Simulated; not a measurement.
# HCl on a Al(111) slab cut from the Fm-3m phase: a line through a two-coordinate scan, part 2 of 2

One line of a two-coordinate grid on HCl on a Al(111) slab cut from the Fm-3m phase (12 atoms of substrate and one adsorbate in a 2 × 2 cell): distance Cl13-H14 is varied, at height of the HCl axis above the plane of Al9 = 1.76 Å.

DFT PBE, scalar-relativistic, plane waves, PAW. The steps go on from the part before.

**6. Grid point (2.389 Å, 1.76 Å)**

Input file input.yaml:

```yaml
crystal:
  lattice:
    - [5.7135165839, 0.0, 0.0]
    - [-2.8567582919, 4.9480505066, 0.0]
    - [0.0, 0.0, 22.6013781961]
  atoms:
    - { symbol: Al, position: [0.3333333333, 0.1666666667, 0.1769803578] }
    - { symbol: Al, position: [0.3333333333, 0.6666666667, 0.1769803578] }
    - { symbol: Al, position: [0.8333333333, 0.1666666667, 0.1769803578] }
    - { symbol: Al, position: [0.8333333333, 0.6666666667, 0.1769803578] }
    - { symbol: Al, position: [0.1666666667, 0.3333333333, 0.2787759138] }
    - { symbol: Al, position: [0.1666666667, 0.8333333333, 0.2787759138] }
    - { symbol: Al, position: [0.6666666667, 0.3333333333, 0.2787759138] }
    - { symbol: Al, position: [0.6666666667, 0.8333333333, 0.2787759138] }
    - { symbol: Al, position: [0.0, 0.0, 0.3805687477] }
    - { symbol: Al, position: [0.0, 0.5, 0.3805687477] }
    - { symbol: Al, position: [0.5, 0.0, 0.3805687477] }
    - { symbol: Al, position: [0.5, 0.5, 0.3805687477] }
    - { symbol: Cl, position: [0.2909343602, 0.25, 0.4584401051] }
    - { symbol: H, position: [0.7090656398, 0.25, 0.4584401051] }
basis:
  ecutwfc: 420
kpoints:
  mp_grid: { grid: [6, 6, 1] }
hamiltonian:
  xc: pbe
  pseudopotentials: { kind: paw, paw: { folder: soft_1 } }
scf:
  occupations: { method: gaussian, width: 0.1 }
output:
  forces: true
  eigenvalues: true
efield:
  axis: 3
  dipole_correction: true
  ramp_width: 0.04
```

Started as:

```
dft run input.yaml --threads 1 --pin off --max-ram 3072MiB --backend cpu --events-out ev --progress --plain --runs-dir out
```

Standard output, cut to the lines that bear on the results:

```text
[...]
SCF converged after 9 iterations
Free energy (F): -7542.782655 eV
[...]
E sigma→0 (E₀):  -7542.767117 eV
Entropy (-TS):   -0.031075 eV (-2.220 meV/atom)
Fermi energy:    -0.048039 eV
Dipole field:    D = -0.014280 V/Å  (p = -0.050424 e·Å, saw-weighted, corrected)
Work function:   Φ+ = 4.3996 eV   Φ− = 4.0769 eV
Levels:          The Fermi level and band energies are counted from a zero that moves with the ramp; work functions are not
[...]
--- Forces (eV/Å), atoms counted from 1 ---
  atom   1  Al    -0.02272542    -0.08533035    -0.01556248
  atom   2  Al     0.03830869     0.06036576    -0.20089920
  atom   3  Al     0.03783917    -0.09453433    -0.05382965
  atom   4  Al    -0.01825017     0.07874028    -0.20420974
  atom   5  Al    -0.03822817     0.09963317     0.30881366
  atom   6  Al    -0.08747555    -0.05593058    -0.07280560
  atom   7  Al     0.03989318     0.06963102     0.35988694
  atom   8  Al    -0.11112157    -0.00168205    -0.19268751
[...]
--- Band table (eV; the first three rows and the last of 20) ---
[...]
```

Wall time 14 s (1 thread of AMD EPYC 9R45 (Zen 5), shared host); peak memory 0.81 GiB.

From the log: work function 4.40 eV (top face), 4.08 eV (bottom face); dipole along +c -0.050 e·Å per cell.

**7. Point (2.775 Å, 1.76 Å)**

input.yaml: that of step 6 with these lines changed.

```diff
@@ -18,4 +18,4 @@
     - { symbol: Al, position: [0.5, 0.5, 0.3805687477] }
-    - { symbol: Cl, position: [0.2909343602, 0.25, 0.4584401051] }
-    - { symbol: H, position: [0.7090656398, 0.25, 0.4584401051] }
+    - { symbol: Cl, position: [0.2571548136, 0.25, 0.4584401051] }
+    - { symbol: H, position: [0.7428451864, 0.25, 0.4584401051] }
 basis:
```

Started as:

```
dft run input.yaml --threads 1 --pin off --max-ram 3072MiB --backend cpu --events-out ev --progress --plain --runs-dir out
```

Standard output, cut to the lines that bear on the results:

```text
Warning: RAYON_NUM_THREADS=1 ignored (pool sized by the plan → 1); use --threads N
[...]
[... 5 set-up lines as earlier in the session ...]
[...]
Crystal: 14 atoms, lattice volume = 638.958 Å³
Basis set: ecut = 420 eV, 12591 PW (Γ), exchange–correlation on 80×80×320 points (8 copies of the dense FFT grid, shifted against one another)
Bands: 36, of which v1, the nominal top of the filled ones, is band 22 counted from 1 (21 counted from 0)
[... 2 set-up lines as earlier in the session ...]
k-points: 20 of 36 (time reversal used)
[...]
SCF converged after 9 iterations
Free energy (F): -7542.931463 eV
[...]
E sigma→0 (E₀):  -7542.916477 eV
Entropy (-TS):   -0.029971 eV (-2.141 meV/atom)
Fermi energy:    -0.056661 eV
Dipole field:    D = -0.015696 V/Å  (p = -0.055425 e·Å, saw-weighted, corrected)
Work function:   Φ+ = 4.4293 eV   Φ− = 4.0745 eV
Levels:          The Fermi level and band energies are counted from a zero that moves with the ramp; work functions are not
[...]
--- Forces (eV/Å), atoms counted from 1 ---
  atom   1  Al    -0.00193619    -0.08834542    -0.02948472
  atom   2  Al     0.03444345     0.07777470    -0.19873359
  atom   3  Al     0.01751171    -0.10922633    -0.03275864
  atom   4  Al    -0.01707805     0.08697786    -0.21267297
  atom   5  Al    -0.02002884     0.10832513     0.35054690
  atom   6  Al    -0.07865447    -0.04490215    -0.10864461
  atom   7  Al     0.02423413     0.07571559     0.33275410
  atom   8  Al    -0.13605366    -0.01861220    -0.18524988
[...]
--- Band table (eV; the first three rows and the last of 20) ---
[...]
```

Run time: 14 s. Hardware: 1 thread of AMD EPYC 9R45 (Zen 5), shared host; peak memory 0.81 GiB.

From the log: work function 4.43 eV (top face), 4.07 eV (bottom face); dipole along +c -0.055 e·Å per cell.

**8. The run at (3.190 Å, 1.76 Å)**

input.yaml: that of step 7 with these lines changed.

```diff
@@ -18,4 +18,4 @@
     - { symbol: Al, position: [0.5, 0.5, 0.3805687477] }
-    - { symbol: Cl, position: [0.2571548136, 0.25, 0.4584401051] }
-    - { symbol: H, position: [0.7428451864, 0.25, 0.4584401051] }
+    - { symbol: Cl, position: [0.2208374253, 0.25, 0.4584401051] }
+    - { symbol: H, position: [0.7791625747, 0.25, 0.4584401051] }
 basis:
@@ -32,2 +32,6 @@
   eigenvalues: true
+  write_density: true
+  write_potential: true
+  elf: true
+  volumetric_format: npy
 efield:
```

Started as:

```
dft run input.yaml --threads 1 --pin off --max-ram 3072MiB --backend cpu --events-out ev --progress --plain --runs-dir out
```

Standard output:

```text
[... 38 lines left out ...]
SCF 1 converged in 9 iterations: F = -7542.851911 eV  dr2 = 9.32e-9
WARN: The output density's exchange-correlation potential varies sharply where the density is thin. Do not read a vacuum level from v_tot or v_xc, or from such a field of the output density. On a cell that repeats whose density bears no net charge and no dipole along the vacuum's axis use v_es (v_loc + v_h of the components); under efield.dipole_correction with no amplitude use v_es + v_field, which holds any external_charges[].barrier, or the levels of the report's work_function block, which leave it out; under a non-zero efield.amplitude the vacuum is tilted and has no level; on a cell that repeats and bears such a dipole with no correction it is tilted too, and efield.dipole_correction with no amplitude gives each side of its ramp a level where efield: is served; in a cell that repeats whose density bears a net charge (total_charge, or a fill off its count) it is curved and has none; of a slab under crystal.periodic whose density bears no net charge use v_es, which has a level on each side, short of where the two are joined; of another it falls or rises all the way out and has none; of a slab beside external_charges read slab_vacuum_level instead, which it has where they leave it neutral. The grid or the basis barely resolves most such structure, and the values can differ between equally converged runs; as a rule a tighter scf.convergence.dr2_threshold does not remove it. Where the density itself ripples (under the LDA too) a higher basis.ecutwfc lessens it. The files hold the spikes' plane waves up to the density's cutoff. Files: v_tot_of_output_density and the like, and their columns of v_z.tsv (output.write_potential); v_xc_of_output_density and the like, and their columns of v_comp_z.tsv (output.write_potential_components). Measured: with its Gaussian average of σ = 0.25 Å subtracted twice, the exchange-correlation potential is over 0.1 eV at 2 of the grid points where the equally averaged density (valence and model cores) is under 1e-3 e/Å³, and 0.102 eV at the most among them, at an averaged density of 8.2e-4 e/Å³. The input density's (outcome.potential() and, of a run that writes arrays, v_tot and v_xc) is over 0.1 eV, so measured, at 2 points of its own thin density, 0.102 eV at the most. See output.write_potential in the manual, Limitations
SCF converged after 9 iterations
Free energy (F): -7542.851911 eV
Harris-Foulkes:  -7542.851911 eV  (|F-HF|=2.30e-8)
Internal energy: -7542.826147 eV  (E = F + TS)
E sigma→0 (E₀):  -7542.839029 eV
Entropy (-TS):   -0.025765 eV (-1.840 meV/atom)
Fermi energy:    -0.055033 eV
Dipole field:    D = -0.015758 V/Å  (p = -0.055645 e·Å, saw-weighted, corrected)
Work function:   Φ+ = 4.4259 eV   Φ− = 4.0697 eV
Levels:          The Fermi level and band energies are counted from a zero that moves with the ramp; work functions are not
--- Per-component energies (eV) ---
  E_band       = -219.901459
  E_kinetic    = 427.974676
  E_local      = -9667.526560  (includes V_loc(G=0)·N_el)
  E_nonlocal   = 152.715455
  E_hartree    = 4691.056908
  E_xc         = -562.618014
  E_vxc        = -469.902362  (∫ρ·V_xc dr)
  E_paw        = -6292.112232  (= ΣΔE_a)
  E_vpaw       = -45.176604  (= ΣTr[D̂ρ^β])
  E_aug_tail   = -0.000721  (compensation charges beyond the density's cutoff)
  E_efield     = 0.000438  (sawtooth field / dipole correction)
  E_vefield    = -0.097363  (∫n·V_field dr)
  E_ewald      = 3707.683902
  E_smearing   = -0.025765  (= −TS)
  E_closure    = -0.000000  (closes the sum)
  Σ components = -7542.851911   (vs F -7542.851911, Δ=0.00e0)
--- Forces (eV/Å), atoms counted from 1 ---
  atom   1  Al     0.02356659    -0.08255670    -0.04790137
  atom   2  Al     0.02836498     0.08420284    -0.18113070
  atom   3  Al    -0.00581226    -0.11391592    -0.02104731
  atom   4  Al    -0.01083882     0.08166953    -0.20816696
  atom   5  Al    -0.00068641     0.10770920     0.38717934
  atom   6  Al    -0.05697984    -0.02923552    -0.13619501
  atom   7  Al     0.00574083     0.08137935     0.27276913
  atom   8  Al    -0.14602353    -0.02981475    -0.16075687
  atom   9  Al    -0.25716441    -1.09721295    -0.87448509
  atom  10  Al    -0.73624385     0.04493442     0.51035661
  atom  11  Al     0.60793929    -0.04844756     0.30805013
  atom  12  Al     0.32981387     0.79009813    -0.53788519
  atom  13  Cl     0.60927332     0.12373752     2.10540279
  atom  14  H     -0.39094502     0.08746844    -1.41619804
  max |Σ_I F_I| component: 1.60e-5 eV/Å
--- Band table (eV; the first three rows and the last of 20) ---
  k-point 0: bands = ["-17.4318", "-10.6629", "-9.0339", "-6.8715", "-6.5071", "-6.0204", "-5.7591", "-4.8436", "-4.7625", "-4.7539", "-4.6592", "-4.5976", "-4.4826", "-3.8188", "-3.3491", "-3.3023", "-2.8761", "-2.7700", "-2.6229", "-2.3061", "-1.2513", "-0.4630", "-0.3461", "-0.0689", "-0.0050", "0.1802", "0.6882", "1.5396", "2.3854", "2.4795", "2.8564", "2.9692", "3.1855", "3.5722", "4.0398", "4.2944"]
  k-point 1: bands = ["-17.4293", "-10.5005", "-8.8891", "-7.0022", "-6.6907", "-6.3437", "-6.1049", "-5.7165", "-5.3463", "-5.2383", "-4.6660", "-3.7917", "-3.7624", "-3.6665", "-3.5522", "-3.0498", "-2.8129", "-2.1441", "-1.9340", "-1.7833", "-0.8599", "-0.7726", "-0.6823", "-0.3676", "0.6937", "0.9141", "1.1145", "1.6063", "2.0749", "2.4960", "2.6555", "3.4760", "3.6666", "3.7220", "3.9022", "3.9917"]
  k-point 2: bands = ["-17.4244", "-10.0153", "-8.4638", "-8.1191", "-7.0208", "-6.6060", "-6.4156", "-6.1292", "-5.7088", "-5.4900", "-5.0927", "-4.1423", "-4.0045", "-3.3426", "-2.8142", "-2.3481", "-2.1538", "-1.4089", "-1.2624", "-0.9400", "-0.4011", "-0.2414", "-0.1463", "0.4894", "1.2245", "1.2784", "1.3441", "1.7813", "1.9438", "2.2286", "2.3103", "2.8806", "3.1731", "3.2525", "3.7318", "3.9317"]
  k-point 19: bands = ["-17.4202", "-9.2227", "-9.2102", "-7.8105", "-7.7899", "-6.8714", "-6.4798", "-5.9785", "-5.9328", "-5.8711", "-4.6602", "-4.2375", "-4.0465", "-3.5833", "-2.3673", "-1.9544", "-1.6123", "-0.8191", "-0.6791", "-0.3752", "-0.3367", "-0.2632", "0.0030", "0.7916", "0.8302", "1.2456", "1.4693", "1.5389", "1.9193", "2.2363", "2.2978", "2.7487", "3.1238", "3.7332", "3.8636", "3.9284"]
```

It took 18 s on 1 thread of AMD EPYC 9R45 (Zen 5), shared host; peak memory 0.83 GiB.

From the log: work function 4.43 eV (top face), 4.07 eV (bottom face); dipole along +c -0.056 e·Å per cell.

Density in a lattice plane of the grid's cell (edges 5.71 and 22.60 Å, at 0.250 of the third edge), which holds Cl and H.

Ten even steps from '0' (0.00 e/Å³) to '9' (1.51 e/Å³):
```
000000
000000
000000
000000
000000
000000
000000
000000
000000
031000
199014
111111
111111
111111
111111
111111
101101
000000
000000
000000
```
Columns run along the first of these edges and rows up along the second, over one cell in 6 and 20 even steps from the bottom left corner. Atoms in the plane (fractional): Cl at (0.22, 0.46), H at (0.78, 0.46).

ELF in the same plane.

Ten even steps from '0' (0.00) to '9' (0.99):
```
000000
000000
000000
000000
000000
000000
000000
000000
010000
188088
358199
233444
664654
424424
646646
552552
765765
213213
000000
000000
```
Columns run along the first of these edges and rows up along the second, over one cell in 6 and 20 even steps from the bottom left corner. Atoms in the plane (fractional): Cl at (0.22, 0.46), H at (0.78, 0.46).

Both are smooth fields of the valence electrons: close to the nuclei they are not physical.

Outside the cores ELF peaks at 1.00 at H; 0.90 beside Cl, off the lines to its neighbours, 0.8 Å from Cl; 0.87 on the Cl–Al line, 0.8 Å from Cl.

**9. What came out**

The summary covers parts 1 to 2.

```
distance Cl13-H14 (Å)  step  energy (eV)  slope (eV per Å)  work function of the top face (eV)  dipole moment (e·Å)
                1.190     3         2.53              −6.2                                2.75                 0.19
                1.290     –         2.07              −3.5                                2.94                 0.16
                1.459     4         1.63              −2.1                                3.38                 0.10
                1.721     5         1.09              −2.0                                3.95                 0.02
                2.035     –         0.53              −1.5                                4.28                −0.03
                2.389     6         0.15              −0.7                                4.40                −0.05
                2.775     7         0.00              −0.1                                4.43                −0.06
                3.190     8         0.08               0.5                                4.43                −0.06
```

Energies count from the lowest point of the line. Rows without a step come from runs not printed here or follow by symmetry. Slopes come from the forces (and the stress, where the cell changes), not from differences of energies.

**Reading.** The lowest point computed on the line is at 2.775 Å. The highest point computed, at 1.190 Å, lies 2.53 eV above the lowest. This is one cut through a surface in two coordinates; the map's lowest point lies off it. The runs have no spin polarisation; an open-shell atom or a torn bond's fragment regains its moment more than about 2.3 Å from its partners, so points where that holds lie too high, by up to some tenths of an eV; an intact closed-shell molecule is not affected. The final runs have no spin polarisation, so a magnetic state may lie lower.
